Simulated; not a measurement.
**MnSn2: properties at the relaxed cell**

The task, for MnSn2: relax it again with other functionals.

Method: DFT PBE, scalar-relativistic, plane waves, PAW.

1 further run of the same task is left out (set aside as unsound or not needed).

## (1) The system as given

It takes space group I4/mcm (No. 140, tetragonal). Conventional cell: a = 6.644 Å, b = 6.644 Å, c = 5.413 Å, α = 90.00°, β = 90.00°, γ = 90.00°. Mn (site symmetry 422) is surrounded by 2 Mn at 2.71 Å and 8 Sn at 2.83 Å. Sn (site symmetry m2m) has 4 Mn at 2.83 Å and 3 Sn at 3.10 to 3.14 Å as nearest neighbours.

As a file:

```cif
data_structure
_symmetry_space_group_name_H-M 'I4/mcm'
_symmetry_Int_Tables_number 140
_cell_length_a 6.6443
_cell_length_b 6.6443
_cell_length_c 5.4128
_cell_angle_alpha 90.000
_cell_angle_beta 90.000
_cell_angle_gamma 90.000
_cell_volume 238.96
loop_
_atom_site_label
_atom_site_type_symbol
_atom_site_symmetry_multiplicity
_atom_site_Wyckoff_symbol
_atom_site_fract_x
_atom_site_fract_y
_atom_site_fract_z
_atom_site_occupancy
Mn1 Mn 4 a 0.00000 0.00000 0.25000 1
Sn1 Sn 8 h 0.16497 0.66497 0.00000 1
```

This cell was relaxed beforehand with the same method: volume 19.91 Å³/atom, gap on the mesh none (metal), site moments up to 2.5 μB.

## (2) Relaxing with LDA

The input, input.yaml:

```yaml
crystal:
  lattice:
    - [-3.3221551052, 3.3221551052, 2.706411884]
    - [3.3221551052, -3.3221551052, 2.706411884]
    - [3.3221551052, 3.3221551052, -2.706411884]
  atoms:
    - { symbol: Mn, position: [0.75, 0.75, 0.0], spin: 2.73 }
    - { symbol: Mn, position: [0.25, 0.25, 0.0], spin: 2.73 }
    - { symbol: Sn, position: [0.164970354, 0.664970354, 0.8299407079] }
    - { symbol: Sn, position: [0.664970354, 0.835029646, 0.5] }
    - { symbol: Sn, position: [0.835029646, 0.335029646, 0.1700592921] }
    - { symbol: Sn, position: [0.335029646, 0.164970354, 0.5] }
basis:
  ecutwfc: 420
kpoints:
  mp_grid: { grid: [8, 8, 8] }
hamiltonian:
  xc: lda
scf:
  occupations: { method: gaussian, width: 0.1 }
output:
  forces: true
  stress: true
  eigenvalues: true
  populations: true
magnetization:
  spin_polarized: true
relax:
  adjacent_minimum: "off"
  f_tol: 0.005
  max_steps: 50
  cell: { stress_tol: 0.05 }
```

On the command line:

```console
$ dft run input.yaml --threads 1 --pin off --max-ram 2560MiB --backend cpu --events-out ev --progress --plain --runs-dir out
```

The log of the run:

```text
Warning: RAYON_NUM_THREADS=1 ignored (pool sized by the plan → 1); use --threads N
Engine: dft, aarch64-unknown-linux-gnu
Pseudopotentials: kind: paw
Pseudopotential: Mn, paw, valence charge 15, recommended cutoff 420 eV (normal), Mn.paw
Pseudopotential: Sn, paw, valence charge 14, recommended cutoff 420 eV (normal), Sn.paw
Functional definition: SPW92
  exchange = slater_x
  correlation = pw_c
Crystal: 6 atoms, lattice volume = 119.480 Å³
Basis set: ecut = 420 eV, 2345 PW (Γ)
Bands: 55, of which v1, the nominal top of the filled ones, is band 43 counted from 1 (42 counted from 0)
Symmetry: 16 space group operations
Space group: I4/mcm (ITA 140), of the structure as read, at distance tolerance 4.9e-5 Å
Magnetic group: BNS 140.541 (UNI 1201), of the structure as read, at distance tolerance 4.9e-5 Å
k-points: 59 of 512
Non-local potential: Mn, projectors of the file, l = 0: 3, l = 1: 2, l = 2: 3, l = 3: 1
Non-local potential: Sn, projectors of the file, l = 0: 2, l = 1: 2, l = 2: 2, l = 3: 2
PAW form: soft (Blöchl's): semilocal exchange-correlation on the pseudo side does not see the compensation charge
PAW frozen core: Mn, regenerated for the run's functional, and the local potential with it (the file was generated under x = pbe(κ = 0.804, μ = 0.2195149727645171), c = pbe(β = 0.06672455060314922))
PAW frozen core: Sn, regenerated for the run's functional, and the local potential with it (the file was generated under x = pbe(κ = 0.804, μ = 0.2195149727645171), c = pbe(β = 0.06672455060314922))
PAW one-centre angular grid: Mn, 590 points (default); XC on 64 Gauss nodes
PAW one-centre angular grid: Sn, 590 points (default); XC on 64 Gauss nodes
Initial density: superposition of atomic densities (chi_scale 0.1, normalization cell)
Starting moments: Σ|m| = 5.46 μB on 2 of 6 sites
Initial wavefunctions: pseudopotential atomic-orbital guess
Functional: x = slater, c = lda
iter 1 solved again at ethr=2.59e-3 eV; its pass at ethr=3.10e-3 eV (dr2=2.22e0 eV) is discarded
SCF iter   1: F=—  HF=-31198.894252 eV  |F-HF|=—  |Δ(HF+E_count)|=         —  Δρ=1.85e-2 (↑1.45e-2 ↓1.85e-2)  dr2=2.24e0  dr2_m=9.14e-2  M=4.689 μB ∫|m|=5.556 μB  β_m=0.30  ethr=2.59e-3  ⟨swp⟩=1.1  Hψ=32822  notcnv=0
Mixer restart at iter 1: flushing history
preconditioner: auto → Kerker (q_TF=auto, 2.583 Å⁻¹)  [metal: Δε(μ)=0.003 eV  Ē_g=16.195 eV  σ=0.100 eV  W_gap=0.02  n_scr=34 (ndim 8)  ℏωp=28.4 eV  f_vac=0.000  D(μ)=2.76/eV (n_scr^D=16)]
spin=Collinear: Kerker preconditioning applied to the charge; magnetization (m = ρ↑ − ρ↓) channel mixes plain (no charge-response kernel on spin).
SCF iter   2: F=—  HF=-31199.268887 eV  |F-HF|=—  |Δ(HF+E_count)|=   3.75e-1  Δρ=1.51e-2 (↑1.29e-2 ↓1.51e-2)  dr2=2.37e0  dr2_m=4.63e-2  M=4.678 μB ∫|m|=5.566 μB  β_m=0.65  ethr=2.59e-3  ⟨swp⟩=2.0  Hψ=7838  notcnv=0
SCF iter   3: F=—  HF=-31200.332476 eV  |F-HF|=—  |Δ(HF+E_count)|=    1.06e0  Δρ=1.23e-2 (↑9.51e-3 ↓1.23e-2)  dr2=1.81e0  dr2_m=8.60e-3  M=4.585 μB ∫|m|=5.509 μB  β_m=0.82  ethr=2.59e-3  ⟨swp⟩=2.6  Hψ=8542  notcnv=0  defer=2
SCF iter   4: F=—  HF=-31200.222582 eV  |F-HF|=—  |Δ(HF+E_count)|=   1.10e-1  Δρ=3.11e-3 (↑2.30e-3 ↓3.11e-3)  dr2=8.53e-2  dr2_m=3.27e-3  M=4.356 μB ∫|m|=5.331 μB  β_m=0.86  ethr=2.11e-3  ⟨swp⟩=2.8  Hψ=9891  notcnv=0  defer=528
SCF iter   5: F=—  HF=-31200.285263 eV  |F-HF|=—  |Δ(HF+E_count)|=         —  Δρ=1.27e-2 (↑1.27e-2 ↓4.32e-3)  dr2=3.51e-1  dr2_m=2.02e-2  M=4.195 μB ∫|m|=5.150 μB  β_m=0.86  ethr=9.92e-5  ⟨swp⟩=2.2  Hψ=10161  notcnv=0  defer=517
Mixer restart at iter 5: flushing history
SCF iter   6: F=—  HF=-31200.405438 eV  |F-HF|=—  |Δ(HF+E_count)|=   1.20e-1  Δρ=1.58e-2 (↑1.58e-2 ↓2.94e-3)  dr2=2.01e-1  dr2_m=6.06e-2  M=4.427 μB ∫|m|=5.420 μB  β_m=0.52  ethr=9.92e-5  ⟨swp⟩=2.9  Hψ=13376  notcnv=0  defer=514
SCF iter   7: F=—  HF=-31200.326993 eV  |F-HF|=—  |Δ(HF+E_count)|=   7.84e-2  Δρ=2.05e-3 (↑2.05e-3 ↓1.48e-3)  dr2=8.01e-3  dr2_m=2.13e-3  M=4.316 μB ∫|m|=5.296 μB  β_m=0.82  ethr=9.92e-5  ⟨swp⟩=2.1  Hψ=13135  notcnv=0  defer=518
SCF iter   8: F=—  HF=-31200.320159 eV  |F-HF|=—  |Δ(HF+E_count)|=   6.83e-3  Δρ=2.34e-3 (↑2.34e-3 ↓9.96e-4)  dr2=1.01e-2  dr2_m=5.18e-4  M=4.328 μB ∫|m|=5.312 μB  β_m=0.91  ethr=9.32e-6  ⟨swp⟩=2.0  Hψ=8748  notcnv=0  defer=517
SCF iter   9: F=—  HF=-31200.322296 eV  |F-HF|=—  |Δ(HF+E_count)|=   2.14e-3  Δρ=4.30e-4 (↑4.30e-4 ↓6.91e-5)  dr2=2.19e-4  dr2_m=6.09e-5  M=4.301 μB ∫|m|=5.278 μB  β_m=0.96  ethr=9.32e-6  ⟨swp⟩=2.0  Hψ=12238  notcnv=0  defer=518
SCF iter  10: F=—  HF=-31200.322243 eV  |F-HF|=—  |Δ(HF+E_count)|=   5.29e-5  Δρ=5.54e-5 (↑5.54e-5 ↓3.77e-5)  dr2=4.01e-7  dr2_m=2.29e-6  M=4.302 μB ∫|m|=5.278 μB  β_m=0.98  ethr=2.55e-7  ⟨swp⟩=2.0  Hψ=7432  notcnv=0  defer=518
SCF iter  11: F=—  HF=-31200.322243 eV  |F-HF|=—  |Δ(HF+E_count)|=   3.92e-7  Δρ=1.10e-5 (↑1.10e-5 ↓3.86e-6)  dr2=2.84e-7  dr2_m=1.75e-8  M=4.302 μB ∫|m|=5.278 μB  β_m=0.99  ethr=4.67e-10  ⟨swp⟩=2.1  Hψ=11545  notcnv=0  defer=518
SCF iter  12: F=—  HF=-31200.322243 eV  |F-HF|=—  |Δ(HF+E_count)|=   2.86e-8  Δρ=8.27e-7 (↑8.27e-7 ↓7.88e-7)  dr2=2.87e-9  dr2_m=1.19e-10  M=4.302 μB ∫|m|=5.277 μB  β_m=0.99  ethr=3.30e-10  ⟨swp⟩=2.0  Hψ=7437  notcnv=0  defer=518
SCF iter  13: F=-31200.322243 eV  HF=-31200.322243 eV  |F-HF|=2.98e-9  |Δ(HF+E_count)|=  9.20e-10  Δρ=6.62e-7 (↑6.62e-7 ↓6.48e-7)  dr2=3.10e-9  dr2_m=1.70e-12  M=4.302 μB ∫|m|=5.278 μB  ethr=3.34e-12  ⟨swp⟩=8.1  Hψ=25204  notcnv=0
SCF 1 converged in 13 iterations: F = -31200.322243 eV  dr2 = 3.10e-9
relax step   1: F+E_penalty+E_count = -31200.32224268 eV  Δ(F+E_penalty+E_count) = +0.000e0 eV  max|allowed force component| = 7.008e-2 eV/Å  Δτ_max = 0.0000 Å  P = -7.947 GPa  Ω = 119.480 Å³  (13 SCF iters, dr2 threshold 1.00e-7 eV, accepted)
[... 20 lines left out ...]
relax step   2: F+E_penalty+E_count = -31200.54971564 eV  Δ(F+E_penalty+E_count) = -2.275e-1 eV  max|allowed force component| = 1.045e-1 eV/Å  Δτ_max = 0.0256 Å  P = +5.424 GPa  Ω = 103.570 Å³  energy of the carried Pulay correction = +5.460e-3 eV  (11 SCF iters, dr2 threshold 6.00e-7 eV, accepted)
[... 16 lines left out ...]
relax step   3: F+E_penalty+E_count = -31200.62703886 eV  Δ(F+E_penalty+E_count) = -7.732e-2 eV  max|allowed force component| = 5.547e-2 eV/Å  Δτ_max = 0.0318 Å  P = -0.944 GPa  Ω = 109.569 Å³  energy of the carried Pulay correction = +3.312e-3 eV  (10 SCF iters, dr2 threshold 6.00e-7 eV, accepted)
[... 14 lines left out ...]
relax step   4: F+E_penalty+E_count = -31200.63223212 eV  Δ(F+E_penalty+E_count) = -5.193e-3 eV  max|allowed force component| = 1.915e-2 eV/Å  Δτ_max = 0.0138 Å  P = -0.025 GPa  Ω = 108.474 Å³  energy of the carried Pulay correction = +3.696e-3 eV  (9 SCF iters, dr2 threshold 6.00e-7 eV, accepted)
[... 14 lines left out ...]
relax step   5: F+E_penalty+E_count = -31200.63238879 eV  Δ(F+E_penalty+E_count) = -1.567e-4 eV  max|allowed force component| = 6.232e-4 eV/Å  Δτ_max = 0.0031 Å  P = -0.002 GPa  Ω = 108.477 Å³  energy of the carried Pulay correction = +3.694e-3 eV  (9 SCF iters, dr2 threshold 2.29e-8 eV, accepted)
[... 16 lines left out ...]
relax step   6: F+E_penalty+E_count = -31200.62898641 eV  Δ(F+E_penalty+E_count) = +3.402e-3 eV  max|allowed force component| = 6.472e-4 eV/Å  Δτ_max = 0.0000 Å  P = -0.009 GPa  Ω = 108.477 Å³  stress off target by 9.52e-3 GPa  SCF on the basis re-selected at this cell (its energy is not comparable with the rows above)  (11 SCF iters)
basis re-selected at this cell: Δ(F+E_penalty+E_count) = +3.402e-3 eV, ΔP = -0.007 GPa vs the last step (what re-selecting the basis moved, of the pressure what is left beyond the Pulay correction that the steps carried, after the strain that the cell walked since its last selection, with what the two solves' SCF thresholds leave and, on support functions, any second-order correction that the steps lacked; it is no measure of the basis error at this ecutwfc). The dense FFT grid was sized anew with the basis: this SCF ran on 36×36×36 points, the steps before it on 40×40×40, so part of this shift can come from that change (see relax.cell in the input reference). This SCF's stress stands 9.52e-3 GPa from its target on what of the cell is left free (relax.cell.stress_tol is 5.00e-2 GPa) and its largest allowed force component is 6.47e-4 eV/Å (relax.f_tol is 5.00e-3 eV/Å): within both
SCF converged after 11 iterations
Magnetization: 3.7505 μB (44.8753 up, 41.1247 down)
Absolute magnetization: 4.4928 μB (∫|ρ↑−ρ↓|, with the PAW one-centre terms)
Spin contamination: 0.1925 ħ² per cell (⟨S²⟩ above its minimum at these occupations)
Per-site moments (μB) at R_I (Å): [(1.9724364174125482, 1.0878920446800697), (1.9724364174125482, 1.0878920446800697), (-0.045093880216792046, 1.128301606530377), (-0.045093880216792934, 1.128301606530377), (-0.045093880216792434, 1.1283016065303773), (-0.04509388021679292, 1.128301606530377)]
Free energy (F): -31200.628986 eV
Harris-Foulkes:  -31200.628986 eV  (|F-HF|=2.91e-11)
Internal energy: -31200.610274 eV  (E = F + TS)
E sigma→0 (E₀):  -31200.619630 eV
Entropy (-TS):   -0.018713 eV (-3.119 meV/atom)
Fermi energy:    15.131127 eV
--- Per-component energies (eV) ---
  E_band       = -537.380571
  E_kinetic    = 1381.787288
  E_local      = -6754.733501  (includes V_loc(G=0)·N_el)
  E_nonlocal   = 384.710333
  E_hartree    = 3589.824776
  E_xc         = -1748.008996
  E_vxc        = -693.506515  (∫ρ·V_xc dr)
  E_paw        = -18474.564100  (= ΣΔE_a)
  E_vpaw       = -2035.287291  (= ΣTr[D̂ρ^β])
  E_aug_tail   = -0.000022  (compensation charges beyond the density's cutoff)
  E_ewald      = -9582.093550
  E_core_change = 2.467499  (= ΣΔE_core)
  E_smearing   = -0.018713  (= −TS)
  E_closure    = -0.000000  (closes the sum)
  Σ components = -31200.628986   (vs F -31200.628986, Δ=0.00e0)
--- Forces (eV/Å), atoms counted from 1 ---
  atom   1  Mn     0.00000000     0.00000000     0.00000000
  atom   2  Mn    -0.00000000     0.00000000     0.00000000
  atom   3  Sn    -0.00064719    -0.00064719     0.00000000
  atom   4  Sn     0.00064719    -0.00064719     0.00000000
  atom   5  Sn     0.00064719     0.00064719    -0.00000000
  atom   6  Sn    -0.00064719     0.00064719     0.00000000
  max |Σ_I F_I| component: 3.04e-17 eV/Å
--- Stress (GPa, compression-positive) ---
       -0.009516       0.000000       0.000000
        0.000000      -0.009516       0.000000
        0.000000      -0.000000      -0.008210
  P = ⅓ Tr σ = -0.0091 GPa (-0.091 kbar)
--- Band table (eV; the first three rows and the last of 118) ---
  k-point 0 ↑: bands = ["-63.9295", "-63.9046", "-33.1211", "-33.0951", "-33.0951", "-33.0713", "-33.0713", "-32.8974", "-6.2229", "-6.2206", "-6.1813", "-6.1808", "-6.1808", "-6.1786", "-6.1786", "-6.1765", "-6.1440", "-6.1024", "-6.0652", "-6.0298", "-6.0298", "-6.0294", "-6.0195", "-6.0195", "-5.9877", "-5.9444", "-5.9432", "-5.9432", "2.9792", "8.4445", "9.7153", "9.7153", "11.4278", "11.4278", "11.9991", "12.1406", "12.5379", "12.7864", "12.7864", "12.7918", "13.3698", "13.5864", "13.8789", "14.2387", "14.5821", "14.5821", "15.6537", "15.7056", "15.7056", "15.8976", "18.9721", "19.8228", "19.8228", "20.4252", "20.9971"]
[... 3 lines left out ...]
--- Relaxed structure (5 steps of the walk, 5 accepted, 1 SCFs on fresh bases) ---
  F+E_penalty+E_count = -31200.62898641 eV   max|allowed force component| = 6.472e-4 eV/Å   (the final SCF, on the basis selected at the relaxed cell)
  cell:  # Å, volume = 108.4771 Å³
    - [-3.206698075729636, 3.206698075729636, 2.6373140477092605]
    - [3.206698075729636, -3.206698075729636, 2.6373140477092605]
    - [3.206698075729636, 3.206698075729636, -2.6373140477092605]
  atoms:
    - { symbol: Mn, position: [0.7499999999999998, 0.7499999999999998, 4.2426159513895154e-19] }
    - { symbol: Mn, position: [0.24999999999999994, 0.24999999999999994, 4.2426159513895135e-19] }
    - { symbol: Sn, position: [0.16449571451173522, 0.6644957145117353, 0.8289914290234706] }
    - { symbol: Sn, position: [0.6644957145117353, 0.8355042854882646, 0.49999999999999994] }
    - { symbol: Sn, position: [0.8355042854882646, 0.3355042854882646, 0.17100857097652936] }
    - { symbol: Sn, position: [0.3355042854882647, 0.16449571451173534, 0.5] }
--- Löwdin populations: 6 sites ---
  site symbol       q [e]    m [muB]
     0     Mn     14.6405     2.0982
     1     Mn     14.6405     2.0982
     2     Sn     14.0877    -0.1119
     3     Sn     14.0877    -0.1119
     4     Sn     14.0877    -0.1119
     5     Sn     14.0877    -0.1119
  spilling = 0.004283 (of n_electrons = 86.000000)
```

Run time: 6.8 min. Hardware: 1 thread of Arm Neoverse V1, shared host; peak memory 0.8 GiB.

The steps of the relaxation:

```
step  energy from step 1 (eV/cell)  largest force component (eV/Å)  pressure (GPa)  volume (Å³)
   1                        0.0000                          0.0701           -7.95       119.48
   2                       -0.2275                          0.1045            5.42       103.57
   3                       -0.3048                          0.0555           -0.94       109.57
   4                       -0.3100                          0.0191           -0.02       108.47
   5                       -0.3101                          0.0006            0.00       108.48
   6                       -0.3067                          0.0006           -0.01       108.48
```

Step 1 is the start. Step 6 repeats the geometry before it on a plane-wave basis chosen anew for that cell, so its energy need not be comparable with the rows above.

Lengths and angles in the start's conventional setting:

|  | before | after | change |
| --- | --- | --- | --- |
| a (Å) | 6.644 | 6.413 | -3.5 % |
| b (Å) | 6.644 | 6.413 | -3.5 % |
| c (Å) | 5.413 | 5.275 | -2.6 % |
| volume (Å³/atom) | 19.91 | 18.08 | -9.2 % |
| shortest distance (Å) | 2.706 | 2.637 | -2.6 % |
| space group (0.01 Å) | I4/mcm | I4/mcm | same |

Forces and stress were held to the start's 16 operations: a distortion of lower symmetry was not tested.

Per atom:

```csv
atom,moment in the atom's sphere (μB),Löwdin electrons
Mn1,1.97,14.64
Mn2,1.97,14.64
Sn3,-0.05,14.09
Sn4,-0.05,14.09
Sn5,-0.05,14.09
Sn6,-0.05,14.09
```

The Löwdin counts miss 0.37 of the 86 electrons, which the atomic orbitals do not span, so they are no charges.

(Part 1 of 3 ends here.)
